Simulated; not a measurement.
# C₂H₉ClGaP: a spread of methods and bases

How do the results and run time of C₂H₉ClGaP respond when the settings are drawn wide?

The runs use an electronic-structure code, Gaussian basis; the settings change from run to run.

## Step 1: The molecule

The structure was relaxed beforehand with PBE0-D4 in a triple-zeta def2 set.

SMILES `[CH3][Ga-]([CH3])([PH3+])[Cl]`, 14 atoms, charge 0, spin multiplicity 1.

Atoms are counted from 1 here; the program's logs count them from 0.

Bond lengths: C1–Ga2 1.969 Å, C1–H6 1.092 Å, C1–H7 1.093 Å, C1–H8 1.091 Å, Ga2–C3 1.969 Å, Ga2–P4 2.587 Å, Ga2–Cl5 2.227 Å, C3–H9 1.091 Å, C3–H10 1.092 Å, C3–H11 1.093 Å, P4–H12 1.414 Å, P4–H13 1.408 Å, P4–H14 1.408 Å. Angles: Ga2–C1–H6 111.6°, Ga2–C1–H7 109.4°, Ga2–C1–H8 111.0°, H6–C1–H7 107.9°, H6–C1–H8 109.0°, H7–C1–H8 107.8°, C1–Ga2–C3 128.5°, C1–Ga2–P4 103.2°, C1–Ga2–Cl5 112.7°, C3–Ga2–P4 103.1°, C3–Ga2–Cl5 112.7°, P4–Ga2–Cl5 85.8°, Ga2–C3–H9 111.0°, Ga2–C3–H10 111.6°, Ga2–C3–H11 109.4°, H9–C3–H10 109.0°, H9–C3–H11 107.8°, H10–C3–H11 107.9° and more.

## Step 2: rPW86-PBE/aug-cc-pVDZ

Set apart from the defaults: the search for lower states set to light.

File in.yaml:

```yaml
crystal:
  periodic: [false, false, false]
  atoms:
    - {symbol: C, position_ang: [-1.809337, 1.060336, 0.179316]}
    - {symbol: Ga, position_ang: [0.082412, 0.634794, -0.161765]}
    - {symbol: C, position_ang: [1.621181, 0.829209, 1.050969]}
    - {symbol: P, position_ang: [0.036546, -1.906162, -0.644887]}
    - {symbol: Cl, position_ang: [0.642987, 0.864650, -2.304797]}
    - {symbol: H, position_ang: [-2.155762, 0.626628, 1.120154]}
    - {symbol: H, position_ang: [-1.931530, 2.144381, 0.244588]}
    - {symbol: H, position_ang: [-2.444000, 0.701158, -0.632185]}
    - {symbol: H, position_ang: [2.514757, 0.369509, 0.626062]}
    - {symbol: H, position_ang: [1.422173, 0.382967, 2.027978]}
    - {symbol: H, position_ang: [1.831555, 1.890703, 1.203624]}
    - {symbol: H, position_ang: [-0.258277, -2.992277, 0.211710]}
    - {symbol: H, position_ang: [1.248197, -2.386483, -1.178356]}
    - {symbol: H, position_ang: [-0.814001, -2.248612, -1.713808]}
basis:
  gaussian: {orbitals: aug-cc-pVDZ}
hamiltonian: {xc: {name: rPW86-PBE}}
scf: {lower_state_search: light}
output: {forces: true}
```

Command:

```sh
dft run in.yaml --threads 4 --pin off --events-out ev --progress --plain --max-ram 11315MiB
```

The program printed (excerpt; [...] marks lines left out):

```text
Functional definition: rPW86-PBE
  name "rPW86-PBE"
  cite "Murray, Lee & Langreth, J. Chem. Theory Comput. 5, 2754 (2009) doi:10.1021/ct900365q"
  cite "Perdew, Burke & Ernzerhof, Phys. Rev. Lett. 77, 3865 (1996) doi:10.1103/PhysRevLett.77.3865"
  parent pbe
[...]
2145 factors; their error is unknown
[...]
mean field -76457.83283392 eV, -2809.7735316662 hartree, gradient 2.8e-5 eV, S^2 0.000000; 0 other end points of the search recorded, 0 dependent functions left out
[...]
reference -76457.83307093 eV, -2809.7735403761 hartree; 42, 42 occupied and 175, 175 virtual orbitals, 2145 factors
Total energy: -76457.83307093 eV, -2809.7735403761 hartree
Atom 0 at    -1.809337     1.060336     0.179316 Å, force    -0.023231    -0.007743    -0.019095 eV/Å
Atom 1 at     0.082412     0.634794    -0.161765 Å, force    -0.089699     0.064966     0.369975 eV/Å
Atom 2 at     1.621181     0.829209     1.050969 Å, force     0.028191    -0.010804    -0.006032 eV/Å
Atom 3 at     0.036546    -1.906162    -0.644887 Å, force    -0.045420     0.413843     0.280991 eV/Å
Atom 4 at     0.642987     0.864650    -2.304797 Å, force     0.181356     0.134227    -0.676964 eV/Å
Atom 5 at    -2.155762     0.626628     1.120154 Å, force    -0.118514    -0.151163     0.335335 eV/Å
Atom 6 at    -1.931530     2.144381     0.244588 Å, force    -0.040596     0.378453     0.026893 eV/Å
Atom 7 at    -2.444000     0.701158    -0.632185 Å, force    -0.232146    -0.122586    -0.283306 eV/Å
Atom 8 at     2.514757     0.369509     0.626062 Å, force     0.321674    -0.158895    -0.142975 eV/Å
Atom 9 at     1.422173     0.382967     2.027978 Å, force    -0.074950    -0.154850     0.346358 eV/Å
Atom 10 at     1.831555     1.890703     1.203624 Å, force     0.069759     0.371030     0.055955 eV/Å
Atom 11 at    -0.258277    -2.992277     0.211710 Å, force    -0.103153    -0.430429     0.287790 eV/Å
Atom 12 at     1.248197    -2.386483    -1.178356 Å, force     0.418587    -0.186670    -0.195506 eV/Å
Atom 13 at    -0.814001    -2.248612    -1.713808 Å, force    -0.291858    -0.139379    -0.379419 eV/Å
Dipole moment:    -0.166553    -0.728414     0.463951 e Å
```

It took 16 s on 4 threads of Arm Neoverse V2, shared host.

Largest force 0.714 eV/Å, dipole 4.22 D.

## Step 3: B2GP-PLYP/x2c-TZVPPall

Set apart from the defaults: coordinates scaled by 0.96.

File in.yaml:

```yaml
crystal:
  periodic: [false, false, false]
  atoms:
    - {symbol: C, position_ang: [-1.736964, 1.017923, 0.172143]}
    - {symbol: Ga, position_ang: [0.079115, 0.609402, -0.155295]}
    - {symbol: C, position_ang: [1.556333, 0.796040, 1.008930]}
    - {symbol: P, position_ang: [0.035084, -1.829915, -0.619091]}
    - {symbol: Cl, position_ang: [0.617267, 0.830064, -2.212605]}
    - {symbol: H, position_ang: [-2.069531, 0.601563, 1.075348]}
    - {symbol: H, position_ang: [-1.854269, 2.058605, 0.234804]}
    - {symbol: H, position_ang: [-2.346240, 0.673112, -0.606898]}
    - {symbol: H, position_ang: [2.414167, 0.354728, 0.601020]}
    - {symbol: H, position_ang: [1.365286, 0.367648, 1.946859]}
    - {symbol: H, position_ang: [1.758293, 1.815075, 1.155479]}
    - {symbol: H, position_ang: [-0.247946, -2.872586, 0.203242]}
    - {symbol: H, position_ang: [1.198269, -2.291024, -1.131222]}
    - {symbol: H, position_ang: [-0.781441, -2.158667, -1.645256]}
basis:
  gaussian: {orbitals: x2c-TZVPPall}
hamiltonian: {xc: {name: B2GP-PLYP}}
```

Launched as before.

The program printed (excerpt; [...] marks lines left out):

```text
Functional definition: B2GP-PLYP
  name "B2GP-PLYP"
  cite "Karton, Tarnopolsky, Lamère, Schatz & Martin, J. Phys. Chem. A 112, 12868 (2008) doi:10.1021/jp801805p"
  cite "Becke, Phys. Rev. A 38, 3098 (1988) doi:10.1103/PhysRevA.38.3098"
  cite "Lee, Yang & Parr, Phys. Rev. B 37, 785 (1988) doi:10.1103/PhysRevB.37.785"
[...]
1852 factors; integrals over basis functions are off by at most 1.0e-3 eV
[...]
mean field -76955.11381843 eV, -2828.0482707777 hartree, gradient 7.3e-6 eV, S^2 0.000000; 0 other end points of the search recorded, 0 dependent functions left out
21 core orbitals not correlated: weight in the atoms' cores, before any rotation towards them, 1.000 or more for the frozen orbitals, at most 0.000 for the correlated occupied ones
reference -76955.11397781 eV, -2828.0482766348 hartree; 21, 21 occupied and 278, 278 virtual orbitals, 1852 factors
second order -30.56734174 eV of doubles, -0.00000000 eV of singles
Total energy: -76966.11822084 eV, -2828.4526751071 hartree
Relativity: scalar
```

It took 13 s on 4 threads of Arm Neoverse V2, shared host; peak memory 1.1 GiB.

## Step 4: r2SCAN/STO-3G

This run has atoms shaken by 0.03 Å, a grid of angular degree 47, D4 dispersion, the search for lower states set to light.

File in.yaml:

```yaml
crystal:
  periodic: [false, false, false]
  atoms:
    - {symbol: C, position_ang: [-1.771974, 1.039429, 0.189622]}
    - {symbol: Ga, position_ang: [0.033241, 0.667718, -0.176671]}
    - {symbol: C, position_ang: [1.667821, 0.774113, 1.052363]}
    - {symbol: P, position_ang: [0.100796, -1.876613, -0.668782]}
    - {symbol: Cl, position_ang: [0.621624, 0.854163, -2.352394]}
    - {symbol: H, position_ang: [-2.136850, 0.609817, 1.134876]}
    - {symbol: H, position_ang: [-1.895209, 2.175056, 0.216518]}
    - {symbol: H, position_ang: [-2.451692, 0.697149, -0.596971]}
    - {symbol: H, position_ang: [2.535177, 0.362241, 0.611592]}
    - {symbol: H, position_ang: [1.429098, 0.407962, 2.038927]}
    - {symbol: H, position_ang: [1.811023, 1.929574, 1.162998]}
    - {symbol: H, position_ang: [-0.263956, -3.065666, 0.193516]}
    - {symbol: H, position_ang: [1.195744, -2.413980, -1.154356]}
    - {symbol: H, position_ang: [-0.796756, -2.267872, -1.729620]}
basis:
  gaussian: {orbitals: STO-3G, final_grid: {core_spheres: 20, valence_spheres: 16, degree: 47}}
hamiltonian: {xc: {name: r2SCAN}, dispersion: d4}
scf: {lower_state_search: light}
output: {forces: true}
```

Launched as before.

The program printed (excerpt; [...] marks lines left out):

```text
Functional definition: r2SCAN
  name "r2SCAN"
  cite "Furness, Kaplan, Ning, Perdew & Sun, J. Phys. Chem. Lett. 11, 8208 (2020) doi:10.1021/acs.jpclett.0c02405"
  cite "Furness, Kaplan, Ning, Perdew & Sun, J. Phys. Chem. Lett. 11, 9248 (2020) doi:10.1021/acs.jpclett.0c03077"
  parent r2scan
[...]
640 factors; integrals over basis functions are off by at most 9.0e-5 eV
[...]
mean field -75529.39648599 eV, -2775.6541251963 hartree, gradient 8.9e-6 eV, S^2 0.000000; 3 other end points of the search recorded, 0 dependent functions left out
[...]
reference -75529.39649427 eV, -2775.6541255006 hartree; 42, 42 occupied and 13, 13 virtual orbitals, 640 factors
Total energy: -75529.49147973 eV, -2775.6576161519 hartree
Atom 0 at    -1.771974     1.039429     0.189622 Å, force     2.646264     0.633167    -1.038256 eV/Å
[...]
Atom 4 at     0.621624     0.854163    -2.352394 Å, force    -0.308894    -0.090174     1.473500 eV/Å
Atom 5 at    -2.136850     0.609817     1.134876 Å, force     0.018011     0.293469    -0.003228 eV/Å
Atom 6 at    -1.895209     2.175056     0.216518 Å, force     0.013289    -1.604599     0.253509 eV/Å
Atom 7 at    -2.451692     0.697149    -0.596971 Å, force    -0.220614    -0.062159    -0.131012 eV/Å
Atom 8 at     2.535177     0.362241     0.611592 Å, force     1.580851    -0.788553    -0.313100 eV/Å
Atom 9 at     1.429098     0.407962     2.038927 Å, force     0.207812    -0.556318     0.565698 eV/Å
Atom 10 at     1.811023     1.929574     1.162998 Å, force     0.078588    -2.436943    -0.133566 eV/Å
Atom 11 at    -0.263956    -3.065666     0.193516 Å, force     0.585472     1.995068    -1.042450 eV/Å
Atom 12 at     1.195744    -2.413980    -1.154356 Å, force     2.775846    -1.130334    -1.320099 eV/Å
Atom 13 at    -0.796756    -2.267872    -1.729620 Å, force     0.751529     0.442422     0.617906 eV/Å
Dipole moment:    -0.160046    -1.069742     0.380075 e Å
```

Run time: 4.1 s. Hardware: 4 threads of Arm Neoverse V2, shared host.

Largest force 5.595 eV/Å, dipole 5.51 D.

## Step 5: revPBE/aug-pcseg-2

Set apart from the defaults: charge +1, multiplicity 2, atoms shaken by 0.03 Å.

File in.yaml:

```yaml
crystal:
  periodic: [false, false, false]
  atoms:
    - {symbol: C, position_ang: [-1.829759, 1.063715, 0.148030]}
    - {symbol: Ga, position_ang: [0.111559, 0.652692, -0.200325]}
    - {symbol: C, position_ang: [1.636849, 0.830374, 1.049206]}
    - {symbol: P, position_ang: [0.014397, -1.885798, -0.627052]}
    - {symbol: Cl, position_ang: [0.640596, 0.843382, -2.303376]}
    - {symbol: H, position_ang: [-2.244326, 0.585987, 1.112200]}
    - {symbol: H, position_ang: [-1.975465, 2.154452, 0.294155]}
    - {symbol: H, position_ang: [-2.507382, 0.719989, -0.583906]}
    - {symbol: H, position_ang: [2.480029, 0.325088, 0.586784]}
    - {symbol: H, position_ang: [1.389895, 0.311470, 1.981143]}
    - {symbol: H, position_ang: [1.854890, 1.842750, 1.229135]}
    - {symbol: H, position_ang: [-0.296041, -3.004818, 0.167235]}
    - {symbol: H, position_ang: [1.287853, -2.343939, -1.179892]}
    - {symbol: H, position_ang: [-0.795111, -2.229041, -1.746932]}
basis:
  gaussian: {orbitals: aug-pcseg-2}
total_charge: 1
magnetization: {spin_polarized: true, initial_magnetization: 1}
hamiltonian: {xc: {name: revPBE}}
output: {forces: true}
```

The command is unchanged.

The program printed (excerpt; [...] marks lines left out):

```text
Functional definition: revPBE
  name "revPBE"
  cite "Zhang & Yang, Phys. Rev. Lett. 80, 890 (1998) doi:10.1103/PhysRevLett.80.890"
  cite "Perdew, Burke & Ernzerhof, Phys. Rev. Lett. 77, 3865 (1996) doi:10.1103/PhysRevLett.77.3865"
[...]
2049 factors; their error is unknown
[...]
mean field -76397.92806839 eV, -2807.5720721376 hartree, gradient 3.6e-6 eV, S^2 0.753944; 6 other end points of the search recorded, 0 dependent functions left out
[...]
reference -76397.92815769 eV, -2807.5720754196 hartree; 42, 41 occupied and 416, 417 virtual orbitals, 2049 factors
Total energy: -76397.92815769 eV, -2807.5720754196 hartree
Atom 0 at    -1.829759     1.063715     0.148030 Å, force    -1.405590     0.823294     3.129505 eV/Å
Atom 1 at     0.111559     0.652692    -0.200325 Å, force    -0.462063    -0.825254    -0.519240 eV/Å
[...]
Atom 4 at     0.640596     0.843382    -2.303376 Å, force     0.125445     0.354395    -0.413278 eV/Å
Atom 5 at    -2.244326     0.585987     1.112200 Å, force     1.199797     0.373987    -0.912480 eV/Å
Atom 6 at    -1.975465     2.154452     0.294155 Å, force     0.469357    -0.203460    -0.235105 eV/Å
Atom 7 at    -2.507382     0.719989    -0.583906 Å, force    -0.344260    -0.581627    -1.698408 eV/Å
Atom 8 at     2.480029     0.325088     0.586784 Å, force     0.162648    -0.150543    -0.495689 eV/Å
Atom 9 at     1.389895     0.311470     1.981143 Å, force    -0.328692     0.014344     0.049390 eV/Å
Atom 10 at     1.854890     1.842750     1.229135 Å, force     0.204779     1.665485     0.192468 eV/Å
Atom 11 at    -0.296041    -3.004818     0.167235 Å, force    -0.041936    -0.142404     0.375340 eV/Å
Atom 12 at     1.287853    -2.343939    -1.179892 Å, force    -0.648836     0.261679     0.364007 eV/Å
Atom 13 at    -0.795111    -2.229041    -1.746932 Å, force    -0.006489     0.168385     0.058282 eV/Å
Dipole moment:    -0.161663    -0.416478     0.556914 e Å
```

Wall time 98 s (4 threads of Arm Neoverse V2, shared host); peak memory 3.5 GiB.

Largest force 3.528 eV/Å, ⟨S²⟩ 0.754.

## Step 6: r2SCAN50/STO-3G

Set apart from the defaults: density fitting with def2-universal-jkfit, D3(BJ) dispersion.

File in.yaml:

```yaml
crystal:
  periodic: [false, false, false]
  atoms:
    - {symbol: C, position_ang: [-1.809337, 1.060336, 0.179316]}
    - {symbol: Ga, position_ang: [0.082412, 0.634794, -0.161765]}
    - {symbol: C, position_ang: [1.621181, 0.829209, 1.050969]}
    - {symbol: P, position_ang: [0.036546, -1.906162, -0.644887]}
    - {symbol: Cl, position_ang: [0.642987, 0.864650, -2.304797]}
    - {symbol: H, position_ang: [-2.155762, 0.626628, 1.120154]}
    - {symbol: H, position_ang: [-1.931530, 2.144381, 0.244588]}
    - {symbol: H, position_ang: [-2.444000, 0.701158, -0.632185]}
    - {symbol: H, position_ang: [2.514757, 0.369509, 0.626062]}
    - {symbol: H, position_ang: [1.422173, 0.382967, 2.027978]}
    - {symbol: H, position_ang: [1.831555, 1.890703, 1.203624]}
    - {symbol: H, position_ang: [-0.258277, -2.992277, 0.211710]}
    - {symbol: H, position_ang: [1.248197, -2.386483, -1.178356]}
    - {symbol: H, position_ang: [-0.814001, -2.248612, -1.713808]}
basis:
  gaussian: {orbitals: STO-3G, fitting: {mean_field: def2-universal-jkfit}}
hamiltonian: {xc: {name: r2SCAN50}, dispersion: d3bj}
output: {forces: true}
```

Launched as before.

The program printed (excerpt; [...] marks lines left out):

```text
Warning: the engine holds no damping parameters fitted to this dispersion correction and functional, so the run takes those fitted to r2scan50 beside the three-body term, which d3bj leaves out (hamiltonian.dispersion, under Limitations)
Functional definition: r2SCAN50
  name "r2SCAN50"
  cite "Bursch, Neugebauer, Ehlert & Grimme, J. Chem. Phys. 156, 134105 (2022) doi:10.1063/5.0086040"
  cite "Furness, Kaplan, Ning, Perdew & Sun, J. Phys. Chem. Lett. 11, 8208 (2020) doi:10.1021/acs.jpclett.0c02405"
  cite "Furness, Kaplan, Ning, Perdew & Sun, J. Phys. Chem. Lett. 11, 9248 (2020) doi:10.1021/acs.jpclett.0c03077"
  parent r2scan
[...]
834 factors; integrals over basis functions are off by at most 1.6e-2 eV
[...]
mean field -75532.11596713 eV, -2775.7540642849 hartree, gradient 3.8e-5 eV, S^2 0.000000; 0 other end points of the search recorded, 0 dependent functions left out
[...]
reference -75532.11597160 eV, -2775.7540644493 hartree; 42, 42 occupied and 13, 13 virtual orbitals, 834 factors
[...]
Atom 3 at     0.036546    -1.906162    -0.644887 Å, force     0.045445    -0.161231    -0.205821 eV/Å
Atom 4 at     0.642987     0.864650    -2.304797 Å, force    -0.404633    -0.143802     1.552805 eV/Å
Atom 5 at    -2.155762     0.626628     1.120154 Å, force     0.007283     0.156749    -0.345862 eV/Å
Atom 6 at    -1.931530     2.144381     0.244588 Å, force    -0.003511    -0.403340    -0.014843 eV/Å
Atom 7 at    -2.444000     0.701158    -0.632185 Å, force    -0.049009     0.150757     0.322549 eV/Å
Atom 8 at     2.514757     0.369509     0.626062 Å, force    -0.091256     0.153191     0.312754 eV/Å
Atom 9 at     1.422173     0.382967     2.027978 Å, force     0.177223     0.146279    -0.302034 eV/Å
Atom 10 at     1.831555     1.890703     1.203624 Å, force    -0.040243    -0.400893    -0.025580 eV/Å
Atom 11 at    -0.258277    -2.992277     0.211710 Å, force     0.163159     0.768680    -0.432011 eV/Å
Atom 12 at     1.248197    -2.386483    -1.178356 Å, force    -0.674910     0.255129     0.289549 eV/Å
Atom 13 at    -0.814001    -2.248612    -1.713808 Å, force     0.474666     0.178203     0.588052 eV/Å
Dipole moment:    -0.189469    -1.221808     0.425226 e Å
```

Wall time 2.3 s (4 threads of Arm Neoverse V2, shared host).

Largest force 2.780 eV/Å, dipole 6.28 D.

## Step 7: rPW86-PBE/aug-pcseg-2

Set apart from the defaults: multiplicity 3, atoms shaken by 0.08 Å, density fitting with cc-pVTZ-jkfit, D3(BJ) dispersion, the search for lower states set to light.

File in.yaml:

```yaml
crystal:
  periodic: [false, false, false]
  atoms:
    - {symbol: C, position_ang: [-1.824297, 1.069897, 0.162452]}
    - {symbol: Ga, position_ang: [0.164235, 0.726105, -0.189506]}
    - {symbol: C, position_ang: [1.568332, 0.896245, 1.147329]}
    - {symbol: P, position_ang: [0.046828, -1.830476, -0.631321]}
    - {symbol: Cl, position_ang: [0.765288, 0.851600, -2.287766]}
    - {symbol: H, position_ang: [-2.188989, 0.481026, 1.182335]}
    - {symbol: H, position_ang: [-2.116600, 2.151803, 0.123878]}
    - {symbol: H, position_ang: [-2.409308, 0.675789, -0.520446]}
    - {symbol: H, position_ang: [2.327396, 0.457443, 0.563346]}
    - {symbol: H, position_ang: [1.334201, 0.384276, 2.110628]}
    - {symbol: H, position_ang: [1.834608, 1.938488, 1.300067]}
    - {symbol: H, position_ang: [-0.320337, -2.925083, 0.234490]}
    - {symbol: H, position_ang: [1.168932, -2.496009, -1.182326]}
    - {symbol: H, position_ang: [-0.829487, -2.217687, -1.704804]}
basis:
  gaussian: {orbitals: aug-pcseg-2, fitting: {mean_field: cc-pVTZ-jkfit}}
magnetization: {spin_polarized: true, initial_magnetization: 2}
hamiltonian: {xc: {name: rPW86-PBE}, dispersion: d3bj}
scf: {lower_state_search: light}
```

The command is unchanged.

The program printed (excerpt; [...] marks lines left out):

```text
Functional definition: rPW86-PBE
  name "rPW86-PBE"
  cite "Murray, Lee & Langreth, J. Chem. Theory Comput. 5, 2754 (2009) doi:10.1021/ct900365q"
  cite "Perdew, Burke & Ernzerhof, Phys. Rev. Lett. 77, 3865 (1996) doi:10.1103/PhysRevLett.77.3865"
  parent pbe
[...]
877 factors; integrals over basis functions are off by at most 9.4e-1 eV
[...]
mean field -76456.10672455 eV, -2809.7100983169 hartree, gradient 1.6e-6 eV, S^2 2.004280; 10 other end points of the search recorded, 0 dependent functions left out
reference -76456.10687610 eV, -2809.7101038862 hartree; 43, 41 occupied and 415, 417 virtual orbitals, 877 factors
Total energy: -76456.46088886 eV, -2809.7231136149 hartree
```

It took 4.6 min on 4 threads of Arm Neoverse V2, shared host; peak memory 2.6 GiB.

⟨S²⟩ 2.004.

## Step 8: RPBE/aug-cc-pVDZ

This run has charge -1, multiplicity 2, D4 dispersion.

File in.yaml:

```yaml
crystal:
  periodic: [false, false, false]
  atoms:
    - {symbol: C, position_ang: [-1.809337, 1.060336, 0.179316]}
    - {symbol: Ga, position_ang: [0.082412, 0.634794, -0.161765]}
    - {symbol: C, position_ang: [1.621181, 0.829209, 1.050969]}
    - {symbol: P, position_ang: [0.036546, -1.906162, -0.644887]}
    - {symbol: Cl, position_ang: [0.642987, 0.864650, -2.304797]}
    - {symbol: H, position_ang: [-2.155762, 0.626628, 1.120154]}
    - {symbol: H, position_ang: [-1.931530, 2.144381, 0.244588]}
    - {symbol: H, position_ang: [-2.444000, 0.701158, -0.632185]}
    - {symbol: H, position_ang: [2.514757, 0.369509, 0.626062]}
    - {symbol: H, position_ang: [1.422173, 0.382967, 2.027978]}
    - {symbol: H, position_ang: [1.831555, 1.890703, 1.203624]}
    - {symbol: H, position_ang: [-0.258277, -2.992277, 0.211710]}
    - {symbol: H, position_ang: [1.248197, -2.386483, -1.178356]}
    - {symbol: H, position_ang: [-0.814001, -2.248612, -1.713808]}
basis:
  gaussian: {orbitals: aug-cc-pVDZ}
total_charge: -1
magnetization: {spin_polarized: true, initial_magnetization: 1}
hamiltonian: {xc: {name: RPBE}, dispersion: d4}
output: {forces: true}
```

Launched as before.

The program printed (excerpt; [...] marks lines left out):

```text
Functional definition: RPBE
  name "RPBE"
  cite "Hammer, Hansen & Nørskov, Phys. Rev. B 59, 7413 (1999) doi:10.1103/PhysRevB.59.7413"
  cite "Perdew, Burke & Ernzerhof, Phys. Rev. Lett. 77, 3865 (1996) doi:10.1103/PhysRevLett.77.3865"
[...]
2145 factors; their error is unknown
[...]
mean field -76407.41482925 eV, -2807.9207041691 hartree, gradient 3.7e-6 eV, S^2 0.750158; 10 other end points of the search recorded, 0 dependent functions left out
[...]
reference -76407.41488797 eV, -2807.9207063268 hartree; 43, 42 occupied and 174, 175 virtual orbitals, 2145 factors
Total energy: -76408.68149939 eV, -2807.9672534381 hartree
Atom 0 at    -1.809337     1.060336     0.179316 Å, force     0.159779     0.054162    -0.077482 eV/Å
Atom 1 at     0.082412     0.634794    -0.161765 Å, force    -0.151681    -0.535004     0.456322 eV/Å
[...]
Atom 4 at     0.642987     0.864650    -2.304797 Å, force     0.199266     0.238482    -0.719752 eV/Å
Atom 5 at    -2.155762     0.626628     1.120154 Å, force    -0.125793    -0.239779     0.438474 eV/Å
Atom 6 at    -1.931530     2.144381     0.244588 Å, force    -0.097193     0.602115     0.047973 eV/Å
Atom 7 at    -2.444000     0.701158    -0.632185 Å, force    -0.292994    -0.204913    -0.391269 eV/Å
Atom 8 at     2.514757     0.369509     0.626062 Å, force     0.415752    -0.251417    -0.211825 eV/Å
Atom 9 at     1.422173     0.382967     2.027978 Å, force    -0.128661    -0.240602     0.437274 eV/Å
Atom 10 at     1.831555     1.890703     1.203624 Å, force     0.136817     0.586238     0.108940 eV/Å
Atom 11 at    -0.258277    -2.992277     0.211710 Å, force    -0.134072    -0.452519     0.401203 eV/Å
Atom 12 at     1.248197    -2.386483    -1.178356 Å, force     0.678350    -0.236924    -0.268310 eV/Å
Atom 13 at    -0.814001    -2.248612    -1.713808 Å, force    -0.487566    -0.159242    -0.570192 eV/Å
Dipole moment:     0.162476     1.310763    -0.297268 e Å
```

Wall time 31 s (4 threads of Arm Neoverse V2, shared host); peak memory 1.1 GiB.

Largest force 0.915 eV/Å, ⟨S²⟩ 0.750.

(Continued in part 2 of 2.)
